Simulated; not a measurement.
# CH5ClNOV: single points with varied inputs, part 2 of 2

Gaussian basis; the settings change from run to run.

### 6 r2SCAN0/def2-TZVP

Options: high accuracy.

Input file in.yaml:

```yaml
crystal:
  periodic: [false, false, false]
  atoms:
    - {symbol: C, position_ang: [-1.243437, -0.389684, -0.392860]}
    - {symbol: V, position_ang: [0.508222, 0.376901, 0.207235]}
    - {symbol: N, position_ang: [0.804373, -0.439334, 1.550415]}
    - {symbol: O, position_ang: [1.707218, -0.105332, -0.998632]}
    - {symbol: Cl, position_ang: [0.231833, 2.503078, 0.520139]}
    - {symbol: H, position_ang: [-1.172006, -1.469703, -0.520431]}
    - {symbol: H, position_ang: [-1.989757, -0.151830, 0.368504]}
    - {symbol: H, position_ang: [-1.499762, 0.096217, -1.339772]}
    - {symbol: H, position_ang: [1.052552, -0.862124, 2.434980]}
    - {symbol: H, position_ang: [1.683766, 0.390710, -1.826579]}
basis:
  gaussian: {orbitals: def2-TZVP}
hamiltonian: {xc: {name: r2SCAN0}}
accuracy: high
output: {forces: true}
```

The run is started by

```
dft run in.yaml --threads 4 --pin off --events-out ev --progress --plain --max-ram 10444MiB
```

The log of the run, shortened:

```text
Functional definition: r2SCAN0
  name "r2SCAN0"
  cite "Bursch, Neugebauer, Ehlert & Grimme, J. Chem. Phys. 156, 134105 (2022) doi:10.1063/5.0086040"
  cite "Furness, Kaplan, Ning, Perdew & Sun, J. Phys. Chem. Lett. 11, 8208 (2020) doi:10.1021/acs.jpclett.0c02405"
  cite "Furness, Kaplan, Ning, Perdew & Sun, J. Phys. Chem. Lett. 11, 9248 (2020) doi:10.1021/acs.jpclett.0c03077"
  parent r2scan
[...]
3716 factors; integrals over basis functions are off by at most 4.7e-9 eV
[...]
mean field -42864.63446396 eV, -1575.2462618576 hartree, gradient 3.6e-8 eV, S^2 0.000000; 0 other end points of the search recorded, 0 dependent functions left out
[...]
reference -42864.63446485 eV, -1575.2462618904 hartree; 33, 33 occupied and 172, 172 virtual orbitals, 3716 factors
Total energy: -42864.63446485 eV, -1575.2462618904 hartree
Atom 0 at    -1.243437    -0.389684    -0.392860 Å, force    -0.047900    -0.008996    -0.015341 eV/Å
Atom 1 at     0.508222     0.376901     0.207235 Å, force     0.068057    -0.202605     0.119853 eV/Å
Atom 2 at     0.804373    -0.439334     1.550415 Å, force    -0.012706     0.062221    -0.064911 eV/Å
Atom 3 at     1.707218    -0.105332    -0.998632 Å, force    -0.118273     0.174606    -0.104525 eV/Å
Atom 4 at     0.231833     2.503078     0.520139 Å, force     0.002837    -0.047208    -0.019721 eV/Å
Atom 5 at    -1.172006    -1.469703    -0.520431 Å, force     0.000466     0.153617     0.019641 eV/Å
Atom 6 at    -1.989757    -0.151830     0.368504 Å, force     0.107047    -0.029196    -0.103966 eV/Å
Atom 7 at    -1.499762     0.096217    -1.339772 Å, force     0.041103    -0.060171     0.126524 eV/Å
Atom 8 at     1.052552    -0.862124     2.434980 Å, force    -0.042352     0.077428    -0.158987 eV/Å
Atom 9 at     1.683766     0.390710    -1.826579 Å, force     0.001722    -0.119697     0.201434 eV/Å
Dipole moment:    -0.107651    -0.218238    -0.101673 e Å
```

Wall time 14 s (4 threads of Intel Xeon 6975P-C, shared host); peak memory 1.4 GiB.

Largest force 0.245 eV/Å, dipole 1.27 D.

### 7 wPBEh/def2-TZVPD

in.yaml: that of step 6 with these lines changed.

```diff
@@ -14,5 +14,3 @@
 basis:
-  gaussian: {orbitals: def2-TZVP}
-hamiltonian: {xc: {name: r2SCAN0}}
-accuracy: high
-output: {forces: true}
+  gaussian: {orbitals: def2-TZVPD}
+hamiltonian: {xc: {name: wPBEh}}
```

Launched as before.

The log of the run, shortened:

```text
Functional definition: wPBEh
  name "wPBEh"
  cite "Heyd, Scuseria & Ernzerhof, J. Chem. Phys. 118, 8207 (2003) doi:10.1063/1.1564060"
  cite "Krukau, Vydrov, Izmaylov & Scuseria, J. Chem. Phys. 125, 224106 (2006) doi:10.1063/1.2404663"
  cite "Heyd & Scuseria, J. Chem. Phys. 120, 7274 (2004) doi:10.1063/1.1668634"
  cite "Ernzerhof & Perdew, J. Chem. Phys. 109, 3313 (1998) doi:10.1063/1.476928"
  cite "Perdew, Burke & Ernzerhof, Phys. Rev. Lett. 77, 3865 (1996) doi:10.1103/PhysRevLett.77.3865"
  parent pbe
[...]
1607 factors; their error is unknown
171 factors; integrals over basis functions are off by at most 4.5e-6 eV
[...]
mean field -42857.07361459 eV, -1574.9684057682 hartree, gradient 2.0e-5 eV, S^2 0.000000; 0 other end points of the search recorded, 0 dependent functions left out
reference -42857.07368753 eV, -1574.9684084487 hartree; 33, 33 occupied and 220, 220 virtual orbitals, 1607 factors
Total energy: -42857.07368753 eV, -1574.9684084487 hartree
```

It took 3 s on 4 threads of Intel Xeon 6975P-C, shared host; peak memory 0.68 GiB.

### 8 B2PLYP/pcseg-2

in.yaml: that of step 7 with these lines changed.

```diff
@@ -14,3 +14,4 @@
 basis:
-  gaussian: {orbitals: def2-TZVPD}
-hamiltonian: {xc: {name: wPBEh}}
+  gaussian: {orbitals: pcseg-2}
+hamiltonian: {xc: {name: B2PLYP}}
+output: {forces: true}
```

The command is unchanged.

The log of the run, shortened:

```text
Functional definition: B2PLYP
  name "B2PLYP"
  cite "Grimme, J. Chem. Phys. 124, 034108 (2006) doi:10.1063/1.2148954"
  cite "Becke, Phys. Rev. A 38, 3098 (1988) doi:10.1103/PhysRevA.38.3098"
  cite "Lee, Yang & Parr, Phys. Rev. B 37, 785 (1988) doi:10.1103/PhysRevB.37.785"
[...]
1615 factors; integrals over basis functions are off by at most 1.1e-3 eV
[...]
mean field -42846.56836010 eV, -1574.5823447864 hartree, gradient 8.7e-6 eV, S^2 0.000000; 2 other end points of the search recorded, 0 dependent functions left out
13 core orbitals not correlated: weight in the atoms' cores, before any rotation towards them, 1.000 or more for the frozen orbitals, at most 0.000 for the correlated occupied ones
reference -42846.56853977 eV, -1574.5823513894 hartree; 20, 20 occupied and 217, 217 virtual orbitals, 1615 factors
second order -50.86484137 eV of doubles, -0.00000000 eV of singles
[...]
Atom 0 at    -1.243437    -0.389684    -0.392860 Å, force    -0.536582    -0.314889    -0.175201 eV/Å
Atom 1 at     0.508222     0.376901     0.207235 Å, force    -0.705367     1.725669    -1.735825 eV/Å
Atom 2 at     0.804373    -0.439334     1.550415 Å, force     0.548764    -1.286916     2.063820 eV/Å
Atom 3 at     1.707218    -0.105332    -0.998632 Å, force     0.677707    -0.380907    -0.428603 eV/Å
Atom 4 at     0.231833     2.503078     0.520139 Å, force    -0.004228     0.310528     0.131192 eV/Å
Atom 5 at    -1.172006    -1.469703    -0.520431 Å, force    -0.060531     0.079171     0.001552 eV/Å
Atom 6 at    -1.989757    -0.151830     0.368504 Å, force     0.043343    -0.033499    -0.058294 eV/Å
Atom 7 at    -1.499762     0.096217    -1.339772 Å, force     0.035308    -0.048524     0.095883 eV/Å
Atom 8 at     1.052552    -0.862124     2.434980 Å, force     0.031947    -0.079318     0.114911 eV/Å
Atom 9 at     1.683766     0.390710    -1.826579 Å, force    -0.030360     0.028685    -0.009435 eV/Å
Dipole moment:    -0.008909    -0.253471     0.001698 e Å
```

Wall time 15 s (4 threads of Intel Xeon 6975P-C, shared host); peak memory 0.9 GiB.

Largest force 2.547 eV/Å, dipole 1.22 D.

### 9 wB97/pcseg-2

in.yaml: that of step 8 with these lines changed.

```diff
@@ -15,3 +15,3 @@
   gaussian: {orbitals: pcseg-2}
-hamiltonian: {xc: {name: B2PLYP}}
+hamiltonian: {xc: {name: wB97}}
 output: {forces: true}
```

Launched as before.

The log of the run, shortened:

```text
Functional definition: wB97
  name "wB97"
  cite "Chai & Head-Gordon, J. Chem. Phys. 128, 084106 (2008) doi:10.1063/1.2834918"
  cite "Becke, J. Chem. Phys. 107, 8554 (1997) doi:10.1063/1.475007"
[...]
  # The coefficients of nought are those of the uniform gas.
[...]
      + integral(e_c_pw_opposite_spin*poly(b97_u_opposite, 1, cos1, cos2, cos3, cos4))
1443 factors; their error is unknown
387 factors; integrals over basis functions are off by at most 5.2e-5 eV
[...]
mean field -42870.88317189 eV, -1575.4758976386 hartree, gradient 5.1e-5 eV, S^2 0.000000; 0 other end points of the search recorded, 0 dependent functions left out
[...]
reference -42870.88316011 eV, -1575.4758972059 hartree; 33, 33 occupied and 217, 217 virtual orbitals, 1443 factors
Total energy: -42870.88316011 eV, -1575.4758972059 hartree
Atom 0 at    -1.243437    -0.389684    -0.392860 Å, force     0.011379     0.002469    -0.002046 eV/Å
Atom 1 at     0.508222     0.376901     0.207235 Å, force    -0.039191    -0.309625     0.602917 eV/Å
Atom 2 at     0.804373    -0.439334     1.550415 Å, force    -0.076308     0.267274    -0.408513 eV/Å
Atom 3 at     1.707218    -0.105332    -0.998632 Å, force     0.099725     0.061435    -0.249053 eV/Å
Atom 4 at     0.231833     2.503078     0.520139 Å, force    -0.000363     0.054121    -0.011633 eV/Å
Atom 5 at    -1.172006    -1.469703    -0.520431 Å, force    -0.025202     0.042936    -0.010256 eV/Å
Atom 6 at    -1.989757    -0.151830     0.368504 Å, force     0.014703    -0.010634    -0.046647 eV/Å
Atom 7 at    -1.499762     0.096217    -1.339772 Å, force    -0.002201    -0.027231     0.039470 eV/Å
Atom 8 at     1.052552    -0.862124     2.434980 Å, force    -0.002311     0.000779    -0.010368 eV/Å
Atom 9 at     1.683766     0.390710    -1.826579 Å, force     0.019769    -0.081524     0.096128 eV/Å
Dipole moment:    -0.092310    -0.270684    -0.085227 e Å
```

It took 5 s on 4 threads of Intel Xeon 6975P-C, shared host; peak memory 0.56 GiB.

Largest force 0.679 eV/Å, dipole 1.43 D.

### 10 r2SCAN/def2-TZVP

Set apart from the defaults: D3(BJ) with three-body dispersion.

in.yaml: that of step 9 with these lines changed.

```diff
@@ -14,4 +14,4 @@
 basis:
-  gaussian: {orbitals: pcseg-2}
-hamiltonian: {xc: {name: wB97}}
+  gaussian: {orbitals: def2-TZVP}
+hamiltonian: {xc: {name: r2SCAN}, dispersion: d3bjatm}
 output: {forces: true}
```

Same command.

The log of the run, shortened:

```text
Functional definition: r2SCAN
  name "r2SCAN"
  cite "Furness, Kaplan, Ning, Perdew & Sun, J. Phys. Chem. Lett. 11, 8208 (2020) doi:10.1021/acs.jpclett.0c02405"
  cite "Furness, Kaplan, Ning, Perdew & Sun, J. Phys. Chem. Lett. 11, 9248 (2020) doi:10.1021/acs.jpclett.0c03077"
  parent r2scan
[...]
1396 factors; their error is unknown
[...]
mean field -42867.48665467 eV, -1575.3510779329 hartree, gradient 1.5e-5 eV, S^2 0.000000; 0 other end points of the search recorded, 0 dependent functions left out
[...]
reference -42867.48666772 eV, -1575.3510784125 hartree; 33, 33 occupied and 172, 172 virtual orbitals, 1396 factors
Total energy: -42867.55492537 eV, -1575.3535868349 hartree
Atom 0 at    -1.243437    -0.389684    -0.392860 Å, force    -0.092660    -0.036390    -0.068951 eV/Å
Atom 1 at     0.508222     0.376901     0.207235 Å, force    -0.309859     0.478349    -0.531408 eV/Å
Atom 2 at     0.804373    -0.439334     1.550415 Å, force     0.196682    -0.415099     0.660968 eV/Å
Atom 3 at     1.707218    -0.105332    -0.998632 Å, force     0.243517    -0.209123    -0.021854 eV/Å
Atom 4 at     0.231833     2.503078     0.520139 Å, force    -0.000195     0.117867     0.016267 eV/Å
Atom 5 at    -1.172006    -1.469703    -0.520431 Å, force    -0.009494    -0.017718     0.003179 eV/Å
Atom 6 at    -1.989757    -0.151830     0.368504 Å, force    -0.008433    -0.002904     0.017878 eV/Å
Atom 7 at    -1.499762     0.096217    -1.339772 Å, force    -0.005270     0.008224    -0.018744 eV/Å
Atom 8 at     1.052552    -0.862124     2.434980 Å, force     0.020488    -0.034802     0.079080 eV/Å
Atom 9 at     1.683766     0.390710    -1.826579 Å, force    -0.034775     0.111596    -0.136416 eV/Å
Dipole moment:    -0.073416    -0.196547    -0.112769 e Å
```

Wall time 2.8 s (4 threads of Intel Xeon 6975P-C, shared host).

Largest force 0.805 eV/Å, dipole 1.14 D.

### 11 All runs side by side

```
             level  charge  multiplicity  geometry  functions  energy (eV)     time
B97M-V/aug-cc-pVDZ       0             3   relaxed        200   -42857.091  1.9 min
HSE06/x2c-TZVPPall       0             1   relaxed        269   -43040.388     12 s
   MP2/aug-cc-pVDZ       0             1    shaken        200   -42820.440     17 s
      HSE06/6-31G*       0             1   relaxed        110   -42849.668    4.4 s
 r2SCAN0/def2-TZVP       0             1   relaxed        205   -42864.634     14 s
  wPBEh/def2-TZVPD       0             1   relaxed        253   -42857.074      3 s
    B2PLYP/pcseg-2       0             1   relaxed        250   -42860.302     15 s
      wB97/pcseg-2       0             1   relaxed        250   -42870.883      5 s
  r2SCAN/def2-TZVP       0             1   relaxed        205   -42867.555    2.8 s
```

### 12 Summary of results

The summary covers parts 1 to 2.

```
                                         quantity                        value
                                             runs                            9
                                         quickest      r2SCAN/def2-TZVP, 2.8 s
                                          slowest  B97M-V/aug-cc-pVDZ, 1.9 min
spread of total energies, same state and geometry                     190.7 eV
                  dipole, same state and geometry               1.14 to 1.50 D
```

What this shows: Run time spans a factor of 41, from r2SCAN/def2-TZVP to B97M-V/aug-cc-pVDZ. The jobs differ in tasks and options as well as level. Total energies at one charge and spin differ by 191 eV between levels, so only differences within one level mean anything. Some of these runs are scalar-relativistic and others not, which shifts the totals of all-electron atoms past neon by several eV an atom and more; core potentials, where a basis has them, take the core out of the total altogether. At the PBE0-D4/def2-TZVP geometry and in the same state, the sound runs without point charges leave forces up to 2.55 eV/Å (B2PLYP/pcseg-2), against 28.4 eV/Å where the atoms were moved. At that geometry and state the dipole changes by 31 % between the lowest and highest value.
